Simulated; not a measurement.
# ZrB: band structure with PBEsol+U

ZrB:

```
Zr B
1.0
     0.00000    2.32500    2.32500
     2.32500    0.00000    2.32500
     2.32500    2.32500    0.00000
Zr B
1 1
Direct
  0.00000 0.00000 0.00000
  0.50000 0.50000 0.50000
```

- Program: an electronic-structure code
- Task: band structure
- Functional: PBEsol
- Potentials or basis: built-in PAW
- Cutoff: 420 eV (not typed: the program's choice for these potentials)
- k mesh: 10 × 10 × 10
- Occupations: fermi-dirac, width 0.05 eV
- Spin: no spin polarisation
- Hubbard terms: Zr d U = 1 eV
- Path: [["G", "X", "W", "K", "G", "L", "U", "W", "L", "K"], ["U", "X"]]
- Points for each segment of the path: 14
- Hubbard projectors: ortho-atomic (the default)
- Double counting: fll (the default)

```json
{"Pressure": "30.7 GPa", "Band gap on the k mesh": "none (metal or under the smearing width)"}
```

Levels at the corners of the path, in eV from the Fermi level:
| point | band 4 | band 5 | band 6 | band 7 | band 8 | band 9 | band 10 | band 11 | band 12 | band 13 |
| --- | --- | --- | --- | --- | --- | --- | --- | --- | --- | --- |
| Γ | -24.59 | -8.39 | 1.99 | 1.99 | 1.99 | 3.68 | 3.68 | 3.80 | 3.80 | 3.80 |
| X | -24.93 | -6.47 | -1.05 | -0.37 | 2.51 | 2.51 | 5.46 | 7.02 | 7.02 | 10.56 |
| W | -24.94 | -5.46 | -1.01 | -0.96 | -0.96 | 5.22 | 5.22 | 7.03 | 8.27 | 10.10 |
| K | -24.84 | -5.64 | -1.73 | -0.74 | 0.26 | 3.21 | 6.13 | 7.33 | 9.22 | 9.96 |
| Γ | -24.59 | -8.39 | 1.99 | 1.99 | 1.99 | 3.68 | 3.68 | 3.80 | 3.80 | 3.80 |
| L | -24.69 | -4.21 | -3.61 | -1.42 | -1.42 | 5.84 | 5.84 | 7.39 | 8.14 | 13.40 |
| U | -24.84 | -5.64 | -1.73 | -0.74 | 0.26 | 3.21 | 6.13 | 7.33 | 9.22 | 9.96 |
| W | -24.94 | -5.46 | -1.01 | -0.96 | -0.96 | 5.22 | 5.22 | 7.03 | 8.27 | 10.10 |
| L | -24.69 | -4.21 | -3.61 | -1.42 | -1.42 | 5.84 | 5.84 | 7.39 | 8.14 | 13.40 |
| K | -24.84 | -5.64 | -1.73 | -0.74 | 0.26 | 3.21 | 6.13 | 7.33 | 9.22 | 9.96 |
| U | -24.84 | -5.64 | -1.73 | -0.74 | 0.26 | 3.21 | 6.13 | 7.33 | 9.22 | 9.96 |
| X | -24.93 | -6.47 | -1.05 | -0.37 | 2.51 | 2.51 | 5.46 | 7.02 | 7.02 | 10.56 |

Eigenvalues of the final occupation matrices:
```
  site  spin  trace               eigenvalues
site 1     1   1.55  0.26 0.26 0.26 0.38 0.38
```

Wall time 1.9 s on 2 threads of AMD EPYC 7R43 64-Core Processor (Zen 3) (shared host), peak memory 0.35 GiB.

Caveat: the pressure on the cell as given is tens of GPa; U without spin polarisation on a metal has little footing; the PAW data sets come from PBE, with cores solved anew for the run's functional, which leaves a small shift of forces and pressure; the U is typed as a test and isn't derived for this compound.
